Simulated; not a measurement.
# F: energies, forces and stress near the listed structure, part 2 of 2

A set of self-consistent runs on F under moves of single atoms, further strains and shifts, swapped elements, distortions that keep the symmetry, to map its energy surface near the listed cell.

DFT PBE, scalar-relativistic, plane waves, PAW. Earlier steps stand in the parts before.

**6. A distortion that keeps the symmetry**

What differs from the listed cell: strain xx, yy, zz, yz, xz, xy = -2.0, +7.5, -1.0, +0.0, -5.0, +0.0 %; atoms moved by 0.10 Å root mean square, at most 0.14 Å.

The input, input.yaml:

```yaml
crystal:
  lattice:
    - [2.6942575, -1.7629672, -0.136895]
    - [2.6942575, 1.7629672, -0.136895]
    - [-1.8593096729, 0.0, 7.1269911826]
  atoms:
    - { symbol: F, position: [0.0443219626, 0.0443219626, 0.0961753939] }
    - { symbol: F, position: [0.9556780374, 0.9556780374, 0.9038246061] }
    - { symbol: F, position: [0.4884531585, 0.4884531585, 0.611565221] }
    - { symbol: F, position: [0.5115468415, 0.5115468415, 0.388434779] }
basis:
  ecutwfc: 420
kpoints:
  mp_grid: { grid: [10, 10, 4] }
hamiltonian:
  xc: pbe
scf:
  occupations: { method: gaussian, width: 0.02 }
output:
  forces: true
  stress: true
  eigenvalues: true
  populations: true
```

The run is started by

```console
> dft run input.yaml --threads 1 --pin off --max-ram 1331MiB --backend cpu --events-out ev --progress --plain --runs-dir out
```

Output, cut to the lines that bear on the results:

```text
Warning: RAYON_NUM_THREADS=1 ignored (pool sized by the plan → 1); use --threads N
[...]
Pseudopotentials: kind: paw
Pseudopotential: F, paw, valence charge 7, recommended cutoff 420 eV (normal), F.paw
Functional definition: PBE
[...]
Crystal: 4 atoms, lattice volume = 66.807 Å³
Basis set: ecut = 420 eV, 1317 PW (Γ), exchange–correlation on 48×48×100 points (8 copies of the dense FFT grid, shifted against one another)
Bands: 18, of which v1, the nominal top of the filled ones, is band 14 counted from 1 (13 counted from 0)
Symmetry: 4 space group operations
Space group: C2/m (ITA 12), of the structure as read, at distance tolerance 4.1e-5 Å
k-points: 117 of 400
[...]
SCF iter   1: F=—  HF=-3221.649218 eV  |F-HF|=—  |Δ(HF+E_count)|=         —  Δρ=6.78e-3  dr2=3.58e-2  ethr=1.77e-3  ⟨swp⟩=4.9  Hψ=9122  notcnv=0
[...]
Free energy (F): -3221.642092 eV
[...]
E sigma→0 (E₀):  -3221.642092 eV
Fermi energy:    -3.614064 eV
[...]
--- Forces (eV/Å), atoms counted from 1 ---
  atom   1  F      0.25370555     0.00000000     2.58167004
  atom   2  F     -0.25370555    -0.00000000    -2.58167004
  atom   3  F      1.24948666     0.00000000    -3.56822072
  atom   4  F     -1.24948666    -0.00000000     3.56822072
[...]
--- Stress (GPa, compression-positive) ---
       -0.721524       0.000000       5.731995
        0.000000       0.321003       0.000000
        5.732018       0.000000      -5.244309
  P = ⅓ Tr σ = -1.8816 GPa (-18.816 kbar)
--- Band table (eV; the first three rows and the last of 117) ---
  k-point 0: bands = ["-30.0333", "-25.9881", "-23.2851", "-22.4058", "-10.8435", "-8.4597", "-8.0374", "-7.9206", "-5.7640", "-5.6938", "-4.3924", "-4.3899", "-4.0606", "-4.0136", "-3.2145", "0.2541", "5.1106", "7.4744"]
[...]
--- Löwdin populations: 4 sites ---
  site symbol       q [e]
     0      F      6.9545
     1      F      6.9545
     2      F      7.0199
     3      F      7.0199
  spilling = 0.001830 (of n_electrons = 28.000000)
```

Wall time 18 s (1 thread of an x86-64 CPU, shared host); peak memory 0.39 GiB.

Site by site:

```tsv
atom	Löwdin electrons
F1	6.95
F2	6.95
F3	7.02
F4	7.02
```

**7. A change within a subgroup**

The change: strain xx, yy, zz, yz, xz, xy = +0.5, -7.9, +1.6, +0.0, +0.3, +0.0 %; atoms moved by 0.06 Å root mean square, at most 0.10 Å.

The input, input.yaml:

```yaml
crystal:
  lattice:
    - [2.7633375, -1.5098168, 0.0092125]
    - [2.7633375, 1.5098168, 0.0092125]
    - [-1.5196075815, 0.0, 7.2315714943]
  atoms:
    - { symbol: F, position: [0.0448517821, 0.0448517821, 0.0955841008] }
    - { symbol: F, position: [0.939429062, 0.939429062, 0.8963818571] }
    - { symbol: F, position: [0.5038088048, 0.5038088048, 0.6002456078] }
    - { symbol: F, position: [0.5119103511, 0.5119103511, 0.4077884343] }
basis:
  ecutwfc: 420
kpoints:
  mp_grid: { grid: [10, 10, 4] }
hamiltonian:
  xc: pbe
scf:
  occupations: { method: gaussian, width: 0.02 }
output:
  forces: true
  stress: true
  eigenvalues: true
  populations: true
```

The run is started by

```console
> dft run input.yaml --threads 1 --pin off --max-ram 1331MiB --backend cpu --events-out ev --progress --plain --runs-dir out
```

Output, cut to the lines that bear on the results:

```text
Warning: RAYON_NUM_THREADS=1 ignored (pool sized by the plan → 1); use --threads N
[...]
Pseudopotentials: kind: paw
Pseudopotential: F, paw, valence charge 7, recommended cutoff 420 eV (normal), F.paw
Functional definition: PBE
[...]
Crystal: 4 atoms, lattice volume = 60.384 Å³
Basis set: ecut = 420 eV, 1179 PW (Γ), exchange–correlation on 48×48×100 points (8 copies of the dense FFT grid, shifted against one another)
Bands: 18, of which v1, the nominal top of the filled ones, is band 14 counted from 1 (13 counted from 0)
Symmetry: 2 space group operations
Space group: Cm (ITA 8), of the structure as read, at distance tolerance 3.9e-5 Å
k-points: 117 of 400 (time reversal used)
[...]
SCF iter   1: F=—  HF=-3222.333984 eV  |F-HF|=—  |Δ(HF+E_count)|=         —  Δρ=2.96e-3  dr2=2.25e-3  ethr=1.77e-3  ⟨swp⟩=4.6  Hψ=8844  notcnv=0
[...]
Free energy (F): -3222.337675 eV
[...]
E sigma→0 (E₀):  -3222.337675 eV
Fermi energy:    -2.175785 eV
[...]
--- Forces (eV/Å), atoms counted from 1 ---
  atom   1  F     -0.28072078     0.00000000    -1.50696445
  atom   2  F      0.27731381     0.00000000     1.53227341
  atom   3  F      0.14793112     0.00000000    -0.50241819
  atom   4  F     -0.14445999     0.00000000     0.47713101
[...]
--- Stress (GPa, compression-positive) ---
        0.864639       0.000000      -0.758391
        0.000000       1.824832       0.000000
       -0.758424       0.000000      -7.007134
  P = ⅓ Tr σ = -1.4392 GPa (-14.392 kbar)
--- Band table (eV; the first three rows and the last of 117) ---
  k-point 0: bands = ["-27.9441", "-27.4507", "-22.2743", "-21.8861", "-9.8406", "-8.8985", "-6.3655", "-6.3028", "-6.1323", "-6.0294", "-3.4699", "-3.4389", "-3.4071", "-3.1991", "-1.1524", "0.1307", "6.1709", "8.2704"]
[...]
--- Löwdin populations: 4 sites ---
  site symbol       q [e]
     0      F      6.9889
     1      F      6.9874
     2      F      6.9840
     3      F      6.9857
  spilling = 0.001926 (of n_electrons = 28.000000)
```

It took 29 s on 1 thread of an x86-64 CPU, shared host; peak memory 0.41 GiB.

Per atom:

```tsv
atom	Löwdin electrons
F1	6.99
F2	6.99
F3	6.98
F4	6.99
```

Sizes of the forces (eV/Å): F1 1.53, F2 1.56, F3 0.52, F4 0.50.

**8. Substitution of an element: F → I, first probe**

The change: I takes all sites of F, and lengths are scaled by 1.863 as a first guess of the size; strain xx, yy, zz, yz, xz, xy = -0.1, -0.1, -0.1, +0.0, +0.0, +0.0 %.

The input, input.yaml:

```yaml
crystal:
  lattice:
    - [5.1179456842, -3.0521566989, 0.0]
    - [5.1179456842, 3.0521566989, 0.0]
    - [-2.8586239092, 0.0, 13.2508638656]
  atoms:
    - { symbol: I, position: [0.0504, 0.0504, 0.0996] }
    - { symbol: I, position: [0.9496, 0.9496, 0.9004] }
    - { symbol: I, position: [0.505, 0.505, 0.6] }
    - { symbol: I, position: [0.495, 0.495, 0.4] }
basis:
  ecutwfc: 420
kpoints:
  mp_grid: { grid: [4, 4, 2] }
hamiltonian:
  xc: pbe
scf:
  occupations: { method: gaussian, width: 0.1 }
output:
  forces: true
  stress: true
  eigenvalues: true
```

The run is started by

```console
> dft run input.yaml --threads 1 --pin off --max-ram 1331MiB --backend cpu --events-out ev --progress --plain --runs-dir out
```

Output, cut to the lines that bear on the results:

```text
Warning: RAYON_NUM_THREADS=1 ignored (pool sized by the plan → 1); use --threads N
[...]
Pseudopotentials: kind: paw
Pseudopotential: I, paw, valence charge 17, recommended cutoff 420 eV (normal), I.paw
Functional definition: PBE
[...]
Crystal: 4 atoms, lattice volume = 413.977 Å³
Basis set: ecut = 420 eV, 8053 PW (Γ), exchange–correlation on 80×80×192 points (8 copies of the dense FFT grid, shifted against one another)
Bands: 41, of which v1, the nominal top of the filled ones, is band 34 counted from 1 (33 counted from 0)
Symmetry: 4 space group operations
Space group: C2/m (ITA 12), of the structure as read, at distance tolerance 7.5e-5 Å
k-points: 14 of 32
[...]
SCF iter   1: F=—  HF=-30050.956820 eV  |F-HF|=—  |Δ(HF+E_count)|=         —  Δρ=8.29e-4  dr2=5.46e-3  ethr=1.77e-3  ⟨swp⟩=9.1  Hψ=2735  notcnv=0  defer=9
[...]
SCF iter   7: F=-30050.959573 eV  HF=-30050.959573 eV  |F-HF|=3.99e-9  |Δ(HF+E_count)|=   2.91e-8  Δρ=1.29e-6  dr2=9.68e-9  ethr=1.47e-10  ⟨swp⟩=14.1  Hψ=2672  notcnv=0
[...]
SCF converged after 7 iterations
Free energy (F): -30050.959573 eV
[...]
E sigma→0 (E₀):  -30050.959573 eV
Fermi energy:    -1.125430 eV
[...]
--- Forces (eV/Å), atoms counted from 1 ---
  atom   1  I      0.01592423    -0.00000000     0.09311173
  atom   2  I     -0.01592423     0.00000000    -0.09311173
  atom   3  I      0.00971462     0.00000000    -0.02468403
  atom   4  I     -0.00971462    -0.00000000     0.02468403
[...]
--- Stress (GPa, compression-positive) ---
       -0.059091       0.000000       0.024404
        0.000000      -0.061388       0.000000
        0.024404       0.000000      -0.140960
  P = ⅓ Tr σ = -0.0871 GPa (-0.871 kbar)
--- Band table (eV; the first three rows and the last of 14) ---
[...]
```

Run time: 34 s. Hardware: 1 thread of an x86-64 CPU, shared host; peak memory 0.59 GiB.

**9. Substitution of an element: F → I**

Changes to input.yaml since step 8:

```diff
@@ -13,3 +13,3 @@
 kpoints:
-  mp_grid: { grid: [4, 4, 2] }
+  mp_grid: { grid: [6, 6, 2] }
 hamiltonian:
@@ -17,3 +17,3 @@
 scf:
-  occupations: { method: gaussian, width: 0.1 }
+  occupations: { method: gaussian, width: 0.02 }
 output:
```

The run is started by

```console
> dft run input.yaml --threads 1 --pin off --max-ram 1331MiB --backend cpu --events-out ev --progress --plain --runs-dir out
```

Output, cut to the lines that bear on the results:

```text
Warning: RAYON_NUM_THREADS=1 ignored (pool sized by the plan → 1); use --threads N
[...]
Pseudopotentials: kind: paw
Pseudopotential: I, paw, valence charge 17, recommended cutoff 420 eV (normal), I.paw
Functional definition: PBE
[...]
Crystal: 4 atoms, lattice volume = 413.977 Å³
Basis set: ecut = 420 eV, 8053 PW (Γ), exchange–correlation on 80×80×192 points (8 copies of the dense FFT grid, shifted against one another)
Bands: 41, of which v1, the nominal top of the filled ones, is band 34 counted from 1 (33 counted from 0)
Symmetry: 4 space group operations
Space group: C2/m (ITA 12), of the structure as read, at distance tolerance 7.5e-5 Å
k-points: 26 of 72
[...]
SCF iter   1: F=—  HF=-30050.956529 eV  |F-HF|=—  |Δ(HF+E_count)|=         —  Δρ=8.16e-4  dr2=5.13e-3  ethr=1.77e-3  ⟨swp⟩=10.6  Hψ=5409  notcnv=0  defer=1
[...]
SCF iter   7: F=-30050.959575 eV  HF=-30050.959575 eV  |F-HF|=3.34e-9  |Δ(HF+E_count)|=   9.28e-9  Δρ=1.22e-6  dr2=8.33e-9  ethr=1.47e-10  ⟨swp⟩=13.4  Hψ=4560  notcnv=0
[...]
SCF converged after 7 iterations
Free energy (F): -30050.959575 eV
[...]
E sigma→0 (E₀):  -30050.959575 eV
Fermi energy:    -1.128323 eV
[...]
--- Forces (eV/Å), atoms counted from 1 ---
  atom   1  I      0.01592049    -0.00000000     0.09313287
  atom   2  I     -0.01592049     0.00000000    -0.09313287
  atom   3  I      0.00971956     0.00000000    -0.02467676
  atom   4  I     -0.00971956    -0.00000000     0.02467676
[...]
--- Stress (GPa, compression-positive) ---
       -0.059115       0.000000       0.024411
        0.000000      -0.061434       0.000000
        0.024411       0.000000      -0.140937
  P = ⅓ Tr σ = -0.0872 GPa (-0.872 kbar)
--- Band table (eV; the first three rows and the last of 26) ---
[...]
```

It took 54 s on 1 thread of an x86-64 CPU, shared host; peak memory 0.69 GiB.

**10. All points side by side**

What follows sums up all 2 parts.

```
step                                               case  energy (meV/atom)  pressure (GPa)  largest force (eV/Å)  gap on the mesh (eV)
   2                            a single atom displaced               +0.0            -2.2                  1.49                  2.18
   3                     a distortion of lower symmetry               +4.4             0.0                  1.69                  2.25
   5  substitution of an element, cell strained: F → Cl                n/a             0.4                  2.13                  1.96
   6               a distortion that keeps the symmetry             +181.0            -1.9                  3.78                  0.80
   7                         a change within a subgroup               +7.1            -1.4                  1.56                  2.05
   9                  substitution of an element: F → I                n/a            -0.1                  0.09                  1.41
```

Energies are counted from step 2, with the smearing taken to zero. Other atoms or functionals have another zero of energy (n/a). 

**Reading.** Among the distorted cells of the listed formula and level the largest force, 3.78 eV/Å, comes in step 6, shared by 2 atoms. Among the distorted cells of the listed formula and level the gap runs from 0.80 eV to 2.25 eV. Spin-orbit coupling is left out, which matters for the bands of I.

These are semilocal Kohn-Sham gaps, which aren't the measured quantity. Such gaps usually fall short of the measured ones; spin-orbit coupling, left out here, narrows gaps with I, so the two errors partly cancel.
